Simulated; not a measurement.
# GeBr2: properties of a relaxed candidate, part 2 of 3

This session takes a relaxed cell of GeBr2 and sets out to see whether it has a gap, which orbitals make up the states near it and how charge is shared, tighten the relaxation and compute its phonons.

DFT PBE, scalar-relativistic, plane waves, PAW.

### 5 Tight relaxation for the response runs, on the response runs' mesh and smearing

Input file input.yaml:

```yaml
crystal:
  lattice:
    - [4.0848124654, 0.0, 0.0396915717]
    - [0.0, 6.9201579842, 0.0]
    - [-0.0763684203, 0.0, 7.1337953854]
  atoms:
    - { symbol: Ge, position: [0.7514711912, 0.9643635783, 0.7186757657] }
    - { symbol: Ge, position: [0.2485288088, 0.4643635783, 0.2813242343] }
    - { symbol: Br, position: [0.7506587778, 0.7609992508, 0.4214519908] }
    - { symbol: Br, position: [0.7495631725, 0.2752843329, 0.1127579104] }
    - { symbol: Br, position: [0.2493412222, 0.2609992508, 0.5785480092] }
    - { symbol: Br, position: [0.2504368275, 0.7752843329, 0.8872420896] }
basis:
  ecutwfc: 420
kpoints:
  mp_grid: { grid: [8, 4, 4] }
hamiltonian:
  xc: pbe
scf:
  occupations: { method: fixed }
output:
  forces: true
  stress: true
  eigenvalues: true
relax:
  adjacent_minimum: "off"
  f_tol: 0.001
  max_steps: 60
  cell: { stress_tol: 0.01 }
```

Launch:

```bash
> dft run input.yaml --threads 1 --pin off --max-ram 2560MiB --backend cpu --events-out ev --progress --plain --runs-dir out
```

Log:

```text
Warning: RAYON_NUM_THREADS=1 ignored (pool sized by the plan → 1); use --threads N
Engine: dft, x86_64-unknown-linux-gnu
Pseudopotentials: kind: paw
Pseudopotential: Ge, paw, valence charge 14, recommended cutoff 420 eV (normal), Ge.paw
Pseudopotential: Br, paw, valence charge 7, recommended cutoff 420 eV (normal), Br.paw
Functional definition: PBE
  parameter kappa = 0.804
  parameter beta = 0.06672455060314922
  exchange = pbe_x(kappa = kappa, mu = beta*pi^2/3)
  correlation = pbe_c(beta = beta)
Crystal: 6 atoms, lattice volume = 201.676 Å³
Basis set: ecut = 420 eV, 3933 PW (Γ), exchange–correlation on 60×96×96 points (8 copies of the dense FFT grid, shifted against one another)
Bands: 34, of which v1, the nominal top of the filled ones, is band 28 counted from 1 (27 counted from 0)
Symmetry: 2 space group operations
Space group: P21 (ITA 4), of the structure as read, at distance tolerance 5.9e-5 Å
k-points: 54 of 128 (time reversal used)
Non-local potential: Ge, projectors of the file, l = 0: 2, l = 1: 2, l = 2: 3, l = 3: 1
Non-local potential: Br, projectors of the file, l = 0: 2, l = 1: 2, l = 2: 2
PAW form: soft (Blöchl's): semilocal exchange-correlation on the pseudo side does not see the compensation charge
PAW one-centre angular grid: Ge, 590 points (default); XC on 64 Gauss nodes
PAW one-centre angular grid: Br, 110 points (default); XC on 64 Gauss nodes
Initial density: superposition of atomic densities (neutral atoms: chi_scale 0, normalization atom), corrected by the library's trained network
Initial wavefunctions: pseudopotential atomic-orbital guess
Functional: x = pbe(κ = 0.804, μ = 0.2195149727645171), c = pbe(β = 0.06672455060314922)
SCF iter   1: F=—  HF=-19725.994562 eV  |F-HF|=—  |Δ(HF+E_count)|=         —  Δρ=1.18e-3  dr2=3.84e-3  ethr=1.77e-3  ⟨swp⟩=5.6  Hψ=7088  notcnv=0  defer=197
preconditioner: auto → Resta (q_TF=auto, 2.204 Å⁻¹)  ε∞=4.0  [insulator: Δε(μ)=2.004 eV  Ē_g=8.993 eV  n_scr=38 (ndim 8)  ℏωp=15.7 eV  f_vac=0.094  ε∞_Penn≈4.0]
SCF iter   2: F=—  HF=-19725.994369 eV  |F-HF|=—  |Δ(HF+E_count)|=   1.93e-4  Δρ=5.50e-4  dr2=6.60e-4  ethr=6.86e-6  ⟨swp⟩=2.8  Hψ=3479  notcnv=0  defer=216
SCF iter   3: F=—  HF=-19725.994933 eV  |F-HF|=—  |Δ(HF+E_count)|=   5.64e-4  Δρ=1.75e-4  dr2=7.65e-5  ethr=1.18e-6  ⟨swp⟩=2.0  Hψ=2603  notcnv=0  defer=216
SCF iter   4: F=—  HF=-19725.995055 eV  |F-HF|=—  |Δ(HF+E_count)|=   1.22e-4  Δρ=5.36e-5  dr2=8.18e-6  ethr=1.37e-7  ⟨swp⟩=2.0  Hψ=3254  notcnv=0  defer=187
SCF iter   5: F=—  HF=-19725.995065 eV  |F-HF|=—  |Δ(HF+E_count)|=   1.00e-5  Δρ=2.13e-5  dr2=1.22e-6  ethr=1.46e-8  ⟨swp⟩=2.0  Hψ=3252  notcnv=0  defer=202
SCF iter   6: F=-19725.995067 eV  HF=-19725.995067 eV  |F-HF|=1.57e-7  |Δ(HF+E_count)|=   1.92e-6  Δρ=6.30e-6  dr2=8.57e-8  ethr=1.79e-10  ⟨swp⟩=10.3  Hψ=10428  notcnv=0
SCF 1 converged in 6 iterations: F = -19725.995067 eV  dr2 = 8.57e-8
relax step   1: F+E_penalty+E_count = -19725.99506739 eV  Δ(F+E_penalty+E_count) = +0.000e0 eV  max|allowed force component| = 2.554e-3 eV/Å  Δτ_max = 0.0000 Å  P = -0.011 GPa  Ω = 201.676 Å³  (6 SCF iters, dr2 threshold 1.00e-7 eV, accepted)
Crystal: 6 atoms, lattice volume = 201.663 Å³
Initial density: handed on by an earlier stage of this run
Initial wavefunctions: those handed on with the density
iter 1 solved again at ethr=5.47e-8 eV; its pass at ethr=3.10e-3 eV (dr2=3.06e-5 eV) is discarded
SCF iter   1: F=—  HF=-19725.995082 eV  |F-HF|=—  |Δ(HF+E_count)|=         —  Δρ=1.46e-4  dr2=3.14e-5  ethr=5.47e-8  ⟨swp⟩=3.0  Hψ=8057  notcnv=0  defer=152
preconditioner: auto → Resta (q_TF=auto, 2.204 Å⁻¹)  ε∞=4.1  [insulator: Δε(μ)=1.988 eV  Ē_g=8.978 eV  n_scr=38 (ndim 8)  ℏωp=15.7 eV  f_vac=0.100  ε∞_Penn≈4.1]
SCF iter   2: F=—  HF=-19725.995073 eV  |F-HF|=—  |Δ(HF+E_count)|=   9.30e-6  Δρ=6.86e-5  dr2=5.40e-6  ethr=5.47e-8  ⟨swp⟩=2.6  Hψ=3016  notcnv=0  defer=98
SCF iter   3: F=—  HF=-19725.995074 eV  |F-HF|=—  |Δ(HF+E_count)|=   1.07e-6  Δρ=1.41e-5  dr2=3.49e-7  ethr=9.64e-9  ⟨swp⟩=2.2  Hψ=2866  notcnv=0  defer=98
SCF iter   4: F=—  HF=-19725.995074 eV  |F-HF|=—  |Δ(HF+E_count)|=   7.87e-8  Δρ=4.18e-6  dr2=4.12e-8  ethr=6.23e-10  ⟨swp⟩=2.0  Hψ=3250  notcnv=0  defer=98
SCF iter   5: F=—  HF=-19725.995074 eV  |F-HF|=—  |Δ(HF+E_count)|=   1.02e-8  Δρ=1.41e-6  dr2=4.65e-9  ethr=7.36e-11  ⟨swp⟩=2.0  Hψ=3250  notcnv=0  defer=98
SCF iter   6: F=—  HF=-19725.995074 eV  |F-HF|=—  |Δ(HF+E_count)|=   3.00e-9  Δρ=5.38e-7  dr2=8.58e-10  ethr=1.14e-12  ⟨swp⟩=9.2  Hψ=9477  notcnv=0
SCF iter   7: F=-19725.995074 eV  HF=-19725.995074 eV  |F-HF|=6.18e-11  |Δ(HF+E_count)|=  9.17e-10  Δρ=1.13e-7  dr2=4.68e-11  ethr=1.14e-12  ⟨swp⟩=4.0  Hψ=6048  notcnv=0
SCF 2 converged in 7 iterations: F = -19725.995074 eV  dr2 = 4.68e-11
relax step   2: F+E_penalty+E_count = -19725.99507420 eV  Δ(F+E_penalty+E_count) = -6.817e-6 eV  max|allowed force component| = 1.851e-3 eV/Å  Δτ_max = 0.0023 Å  P = +0.007 GPa  Ω = 201.663 Å³  energy of the carried Pulay correction = +9.716e-7 eV  (7 SCF iters, dr2 threshold 6.41e-10 eV, accepted)
Crystal: 6 atoms, lattice volume = 201.655 Å³
iter 1 solved again at ethr=9.64e-9 eV; its pass at ethr=3.10e-3 eV (dr2=5.40e-6 eV) is discarded
SCF iter   1: F=—  HF=-19725.995085 eV  |F-HF|=—  |Δ(HF+E_count)|=         —  Δρ=6.41e-5  dr2=5.41e-6  ethr=9.64e-9  ⟨swp⟩=3.9  Hψ=8451  notcnv=0  defer=98
SCF iter   2: F=—  HF=-19725.995081 eV  |F-HF|=—  |Δ(HF+E_count)|=   4.81e-6  Δρ=3.06e-5  dr2=1.05e-6  ethr=9.64e-9  ⟨swp⟩=2.7  Hψ=3236  notcnv=0  defer=98
SCF iter   3: F=—  HF=-19725.995081 eV  |F-HF|=—  |Δ(HF+E_count)|=   2.28e-9  Δρ=5.71e-6  dr2=6.15e-8  ethr=1.88e-9  ⟨swp⟩=2.4  Hψ=3070  notcnv=0  defer=98
SCF iter   4: F=—  HF=-19725.995081 eV  |F-HF|=—  |Δ(HF+E_count)|=   1.91e-8  Δρ=1.60e-6  dr2=7.31e-9  ethr=1.10e-10  ⟨swp⟩=2.0  Hψ=3250  notcnv=0  defer=98
SCF iter   5: F=—  HF=-19725.995081 eV  |F-HF|=—  |Δ(HF+E_count)|=   2.71e-9  Δρ=6.03e-7  dr2=8.73e-10  ethr=1.30e-11  ⟨swp⟩=2.0  Hψ=3250  notcnv=0  defer=98
SCF iter   6: F=-19725.995081 eV  HF=-19725.995081 eV  |F-HF|=1.49e-10  |Δ(HF+E_count)|=  6.15e-10  Δρ=2.25e-7  dr2=1.68e-10  ethr=1.00e-12  ⟨swp⟩=8.4  Hψ=8434  notcnv=0
SCF 3 converged in 6 iterations: F = -19725.995081 eV  dr2 = 1.68e-10
relax step   3: F+E_penalty+E_count = -19725.99508064 eV  Δ(F+E_penalty+E_count) = -6.441e-6 eV  max|allowed force component| = 1.129e-3 eV/Å  Δτ_max = 0.0014 Å  P = +0.002 GPa  Ω = 201.655 Å³  energy of the carried Pulay correction = +1.646e-6 eV  (6 SCF iters, dr2 threshold 4.32e-10 eV, accepted)
Crystal: 6 atoms, lattice volume = 201.744 Å³
Basis set: ecut = 420 eV, 3937 PW (Γ), exchange–correlation on 60×96×96 points (8 copies of the dense FFT grid, shifted against one another)
iter 1 solved again at ethr=5.18e-8 eV; its pass at ethr=3.10e-3 eV (dr2=2.90e-5 eV) is discarded
SCF iter   1: F=—  HF=-19725.995090 eV  |F-HF|=—  |Δ(HF+E_count)|=         —  Δρ=1.61e-4  dr2=2.78e-5  ethr=5.18e-8  ⟨swp⟩=3.0  Hψ=8095  notcnv=0  defer=193
preconditioner: auto → Resta (q_TF=auto, 2.204 Å⁻¹)  ε∞=4.1  [insulator: Δε(μ)=1.987 eV  Ē_g=8.977 eV  n_scr=38 (ndim 8)  ℏωp=15.7 eV  f_vac=0.100  ε∞_Penn≈4.1]
SCF iter   2: F=—  HF=-19725.995087 eV  |F-HF|=—  |Δ(HF+E_count)|=   2.94e-6  Δρ=7.68e-5  dr2=4.83e-6  ethr=4.96e-8  ⟨swp⟩=2.6  Hψ=3210  notcnv=0  defer=97
SCF iter   3: F=—  HF=-19725.995082 eV  |F-HF|=—  |Δ(HF+E_count)|=   4.47e-6  Δρ=1.28e-5  dr2=2.00e-7  ethr=8.63e-9  ⟨swp⟩=2.0  Hψ=3195  notcnv=0  defer=97
SCF iter   4: F=—  HF=-19725.995082 eV  |F-HF|=—  |Δ(HF+E_count)|=   1.49e-7  Δρ=2.18e-6  dr2=1.22e-8  ethr=3.58e-10  ⟨swp⟩=2.0  Hψ=2495  notcnv=0  defer=97
SCF iter   5: F=—  HF=-19725.995082 eV  |F-HF|=—  |Δ(HF+E_count)|=   3.13e-9  Δρ=8.45e-7  dr2=1.50e-9  ethr=2.17e-11  ⟨swp⟩=2.0  Hψ=3251  notcnv=0  defer=97
SCF iter   6: F=—  HF=-19725.995082 eV  |F-HF|=—  |Δ(HF+E_count)|=   1.52e-9  Δρ=3.48e-7  dr2=3.40e-10  ethr=2.67e-12  ⟨swp⟩=2.0  Hψ=3251  notcnv=0  defer=97
SCF iter   7: F=-19725.995082 eV  HF=-19725.995082 eV  |F-HF|=8.00e-11  |Δ(HF+E_count)|=  2.15e-10  Δρ=1.01e-7  dr2=4.07e-11  ethr=1.00e-12  ⟨swp⟩=9.3  Hψ=9580  notcnv=0
SCF 4 converged in 7 iterations: F = -19725.995082 eV  dr2 = 4.07e-11
relax step   4: F+E_penalty+E_count = -19725.99508231 eV  Δ(F+E_penalty+E_count) = -1.666e-6 eV  max|allowed force component| = 1.728e-3 eV/Å  Δτ_max = 0.0034 Å  P = -0.006 GPa  Ω = 201.744 Å³  energy of the carried Pulay correction = -5.304e-6 eV  (7 SCF iters, dr2 threshold 7.96e-11 eV, accepted)
Crystal: 6 atoms, lattice volume = 201.703 Å³
iter 1 solved again at ethr=7.58e-9 eV; its pass at ethr=3.10e-3 eV (dr2=4.25e-6 eV) is discarded
SCF iter   1: F=—  HF=-19725.995091 eV  |F-HF|=—  |Δ(HF+E_count)|=         —  Δρ=6.19e-5  dr2=4.29e-6  ethr=7.58e-9  ⟨swp⟩=2.9  Hψ=7621  notcnv=0  defer=96
preconditioner: auto → Resta (q_TF=auto, 2.204 Å⁻¹)  ε∞=4.1  [insulator: Δε(μ)=1.986 eV  Ē_g=8.977 eV  n_scr=38 (ndim 8)  ℏωp=15.7 eV  f_vac=0.100  ε∞_Penn≈4.1]
SCF iter   2: F=—  HF=-19725.995088 eV  |F-HF|=—  |Δ(HF+E_count)|=   3.24e-6  Δρ=2.95e-5  dr2=7.65e-7  ethr=7.58e-9  ⟨swp⟩=2.5  Hψ=2962  notcnv=0  defer=96
SCF iter   3: F=—  HF=-19725.995088 eV  |F-HF|=—  |Δ(HF+E_count)|=   9.12e-8  Δρ=4.93e-6  dr2=3.12e-8  ethr=1.37e-9  ⟨swp⟩=2.0  Hψ=3165  notcnv=0  defer=96
SCF iter   4: F=—  HF=-19725.995088 eV  |F-HF|=—  |Δ(HF+E_count)|=   2.11e-8  Δρ=1.28e-6  dr2=2.52e-9  ethr=5.57e-11  ⟨swp⟩=2.0  Hψ=3252  notcnv=0  defer=96
SCF iter   5: F=—  HF=-19725.995088 eV  |F-HF|=—  |Δ(HF+E_count)|=   1.98e-9  Δρ=4.16e-7  dr2=2.67e-10  ethr=4.50e-12  ⟨swp⟩=2.0  Hψ=3252  notcnv=0  defer=96
SCF iter   6: F=-19725.995088 eV  HF=-19725.995088 eV  |F-HF|=5.09e-11  |Δ(HF+E_count)|=  3.31e-10  Δρ=1.26e-7  dr2=3.66e-11  ethr=1.00e-12  ⟨swp⟩=8.8  Hψ=8459  notcnv=0
SCF 5 converged in 6 iterations: F = -19725.995088 eV  dr2 = 3.66e-11
relax step   5: F+E_penalty+E_count = -19725.99508773 eV  Δ(F+E_penalty+E_count) = -5.419e-6 eV  max|allowed force component| = 3.449e-4 eV/Å  Δτ_max = 0.0012 Å  P = -0.000 GPa  Ω = 201.703 Å³  energy of the carried Pulay correction = -2.123e-6 eV  (6 SCF iters, dr2 threshold 1.87e-10 eV, accepted)
Initial wavefunctions: pseudopotential atomic-orbital guess (no wavefunctions were taken with the density)
iter 1 solved again at ethr=6.67e-7 eV; its pass at ethr=3.10e-3 eV (dr2=3.73e-4 eV) is discarded
SCF iter   1: F=—  HF=-19725.994406 eV  |F-HF|=—  |Δ(HF+E_count)|=         —  Δρ=6.91e-5  dr2=2.02e-7  ethr=6.67e-7  ⟨swp⟩=3.6  Hψ=11912  notcnv=0  defer=216
eigensolver tolerance schedule: the retry pair's looser diagonalisation over-reported the residual by 1851.47 of it (diagonalisation noise at 0.66 of the residual, at the tolerance the schedule requests for it); recorded, not acted on — ethr = c·dr2/N_el stays at c = 1.0e-1
preconditioner: auto → Resta (q_TF=auto, 2.204 Å⁻¹)  ε∞=4.1  [insulator: Δε(μ)=1.986 eV  Ē_g=8.983 eV  n_scr=38 (ndim 8)  ℏωp=15.7 eV  f_vac=0.100  ε∞_Penn≈4.1]
SCF iter   2: F=—  HF=-19725.994929 eV  |F-HF|=—  |Δ(HF+E_count)|=   5.23e-4  Δρ=3.48e-5  dr2=5.09e-8  ethr=3.60e-10  ⟨swp⟩=3.1  Hψ=3733  notcnv=0  defer=215
SCF iter   3: F=—  HF=-19725.995091 eV  |F-HF|=—  |Δ(HF+E_count)|=   1.62e-4  Δρ=1.32e-6  dr2=1.09e-9  ethr=9.09e-11  ⟨swp⟩=2.0  Hψ=2707  notcnv=0  defer=215
SCF iter   4: F=—  HF=-19725.995091 eV  |F-HF|=—  |Δ(HF+E_count)|=   1.59e-7  Δρ=2.43e-7  dr2=7.61e-11  ethr=1.94e-12  ⟨swp⟩=2.0  Hψ=3252  notcnv=0  defer=215
SCF iter   5: F=—  HF=-19725.995091 eV  |F-HF|=—  |Δ(HF+E_count)|=   1.52e-9  Δρ=1.27e-7  dr2=2.64e-11  ethr=1.00e-12  ⟨swp⟩=1.4  Hψ=1774  notcnv=0  defer=215
SCF iter   6: F=-19725.995091 eV  HF=-19725.995091 eV  |F-HF|=0.00e0  |Δ(HF+E_count)|=  2.04e-10  Δρ=2.72e-8  dr2=1.04e-12  ethr=1.00e-12  ⟨swp⟩=13.3  Hψ=11455  notcnv=0
SCF 6 converged in 6 iterations: F = -19725.995091 eV  dr2 = 1.04e-12
relax step   6: F+E_penalty+E_count = -19725.99509111 eV  Δ(F+E_penalty+E_count) = -3.385e-6 eV  max|allowed force component| = 3.448e-4 eV/Å  Δτ_max = 0.0000 Å  P = -0.000 GPa  Ω = 201.703 Å³  stress off target by 9.68e-4 GPa  SCF on the basis re-selected at this cell (its energy is not comparable with the rows above)  (6 SCF iters)
basis re-selected at this cell: Δ(F+E_penalty+E_count) = -3.385e-6 eV, ΔP = -0.000 GPa vs the last step (what re-selecting the basis moved, of the pressure what is left beyond the Pulay correction that the steps carried, after the strain that the cell walked since its last selection, with what the two solves' SCF thresholds leave and, on support functions, any second-order correction that the steps lacked; it is no measure of the basis error at this ecutwfc). This SCF's stress stands 9.68e-4 GPa from its target on what of the cell is left free (relax.cell.stress_tol is 1.00e-2 GPa) and its largest allowed force component is 3.45e-4 eV/Å (relax.f_tol is 1.00e-3 eV/Å): within both
SCF converged after 6 iterations
Free energy (F): -19725.995091 eV
Harris-Foulkes:  -19725.995091 eV  (|F-HF|=0.00e0)
Internal energy: -19725.995091 eV  (E = F + TS)
E sigma→0 (E₀):  -19725.995091 eV
Fermi energy:    2.453299 eV
--- Per-component energies (eV) ---
  E_band       = -542.066184
  E_kinetic    = 745.536317
  E_local      = -7016.560378  (includes V_loc(G=0)·N_el)
  E_nonlocal   = 1105.466582
  E_hartree    = 2903.299874
  E_xc         = -1204.431270
  E_vxc        = -536.515994  (∫ρ·V_xc dr)
  E_paw        = -13012.607945  (= ΣΔE_a)
  E_vpaw       = -646.593110  (= ΣTr[D̂ρ^β])
  E_aug_tail   = 0.000676  (compensation charges beyond the density's cutoff)
  E_ewald      = -3246.698947
  E_smearing   = -0.000000  (= −TS)
  E_closure    = 0.000000  (closes the sum)
  Σ components = -19725.995091   (vs F -19725.995091, Δ=0.00e0)
--- Forces (eV/Å), atoms counted from 1 ---
  atom   1  Ge    -0.00013412    -0.00010451    -0.00008905
  atom   2  Ge     0.00013412    -0.00010451     0.00008905
  atom   3  Br    -0.00003308     0.00020366     0.00034481
  atom   4  Br     0.00002498    -0.00009897     0.00007390
  atom   5  Br     0.00003308     0.00020366    -0.00034481
  atom   6  Br    -0.00002498    -0.00009897    -0.00007390
  max |Σ_I F_I| component: 3.76e-7 eV/Å
--- Stress (GPa, compression-positive) ---
        0.000039       0.000000       0.000270
        0.000000       0.000671      -0.000000
        0.000270      -0.000000      -0.000896
  P = ⅓ Tr σ = -0.0001 GPa (-0.001 kbar)
--- Band table (eV; the first three rows and the last of 54) ---
  k-point 0: bands = ["-21.9393", "-21.9393", "-21.9380", "-21.9379", "-21.9253", "-21.9238", "-21.9142", "-21.9140", "-21.9128", "-21.9127", "-12.1412", "-11.7596", "-11.5501", "-11.4847", "-5.4292", "-3.9214", "-1.1295", "-0.5920", "-0.3297", "-0.2724", "0.2100", "0.5849", "1.0456", "1.1941", "1.2570", "1.3386", "1.4589", "2.2518", "4.4394", "4.5480", "5.4722", "6.5271", "6.8179", "7.2840"]
  k-point 1: bands = ["-21.9393", "-21.9393", "-21.9380", "-21.9379", "-21.9252", "-21.9239", "-21.9142", "-21.9140", "-21.9128", "-21.9127", "-12.1002", "-11.7940", "-11.5606", "-11.4909", "-5.3118", "-4.0850", "-1.1984", "-0.3126", "-0.2071", "-0.1178", "0.1406", "0.4718", "0.9604", "1.0251", "1.1928", "1.2592", "1.5045", "2.0984", "4.5175", "4.9492", "5.5931", "6.3269", "6.6879", "7.0041"]
  k-point 2: bands = ["-21.9393", "-21.9393", "-21.9380", "-21.9379", "-21.9251", "-21.9239", "-21.9142", "-21.9141", "-21.9128", "-21.9127", "-12.0393", "-11.8566", "-11.5357", "-11.5242", "-5.1562", "-4.2863", "-1.1620", "-0.2636", "-0.0705", "-0.0026", "0.3083", "0.4919", "0.5704", "1.0141", "1.1078", "1.2543", "1.4454", "1.9442", "4.6665", "5.3368", "5.7514", "6.1190", "6.5199", "6.7187"]
  k-point 53: bands = ["-21.9429", "-21.9429", "-21.9350", "-21.9350", "-21.9233", "-21.9233", "-21.9138", "-21.9138", "-21.9132", "-21.9132", "-11.6131", "-11.6131", "-11.5086", "-11.5086", "-5.1364", "-5.1364", "-1.3296", "-1.3296", "-0.4387", "-0.4387", "-0.3623", "-0.3623", "0.9314", "0.9314", "1.0960", "1.0960", "1.4454", "1.4454", "5.8375", "5.8375", "5.9583", "5.9583", "6.8675", "6.8675"]
--- Relaxed structure (5 steps of the walk, 5 accepted, 1 SCFs on fresh bases) ---
  F+E_penalty+E_count = -19725.99509111 eV   max|allowed force component| = 3.448e-4 eV/Å   (the final SCF, on the basis selected at the relaxed cell)
  cell:  # Å, volume = 201.7030 Å³
    - [4.0845157787339454, -5.4810923054695875e-19, 0.04133721471763307]
    - [-9.451543632511834e-19, 6.926752743857547, 1.7075629371557101e-18]
    - [-0.0734372322802862, 1.7707087865623615e-18, 7.128479009779104]
  atoms:
    - { symbol: Ge, position: [0.7502104048467295, 0.9642411003411462, 0.7185122046724739] }
    - { symbol: Ge, position: [0.24978959515327065, 0.464241100341146, 0.2814877953275259] }
    - { symbol: Br, position: [0.7500534251828282, 0.7607376496969561, 0.4213598445507167] }
    - { symbol: Br, position: [0.749898009858274, 0.27566841196189795, 0.11255605188685186] }
    - { symbol: Br, position: [0.24994657481717175, 0.260737649696956, 0.5786401554492832] }
    - { symbol: Br, position: [0.2501019901417261, 0.775668411961898, 0.8874439481131479] }
```

Run time: 1.9 min. Hardware: 1 thread of Intel Xeon 6975P-C (Granite Rapids), shared host; peak memory 0.6 GiB.

Step by step:

| step | E - E(step 1) (eV/cell) | largest force component (eV/Å) | pressure (GPa) | volume (Å³) |
| --- | --- | --- | --- | --- |
| 1 | 0.0000 | 0.0026 | -0.01 | 201.68 |
| 2 | 0.0000 | 0.0019 | 0.01 | 201.66 |
| 3 | 0.0000 | 0.0011 | 0.00 | 201.65 |
| 4 | 0.0000 | 0.0017 | -0.01 | 201.74 |
| 5 | 0.0000 | 0.0003 | 0.00 | 201.70 |
| 6 | 0.0000 | 0.0003 | 0.00 | 201.70 |

Step 1 is the start. Step 6 repeats the geometry before it on a plane-wave basis chosen anew for that cell, so its energy need not be comparable with the rows above.

|  | before | after | change |
| --- | --- | --- | --- |
| a (Å) | 4.085 | 4.085 | 0.0 % |
| b (Å) | 6.920 | 6.927 | +0.1 % |
| c (Å) | 7.134 | 7.129 | -0.1 % |
| β (°) | 90.06 | 90.01 | -0.1 % |
| volume (Å³/atom) | 33.61 | 33.62 | 0.0 % |
| shortest distance (Å) | 2.545 | 2.544 | 0.0 % |
| space group (0.01 Å) | P2_1 | Pmn2_1 | changed |

Forces and stress were held to the start's 2 operations: a distortion of lower symmetry was not tested.

(Continued in part 3 of 3.)
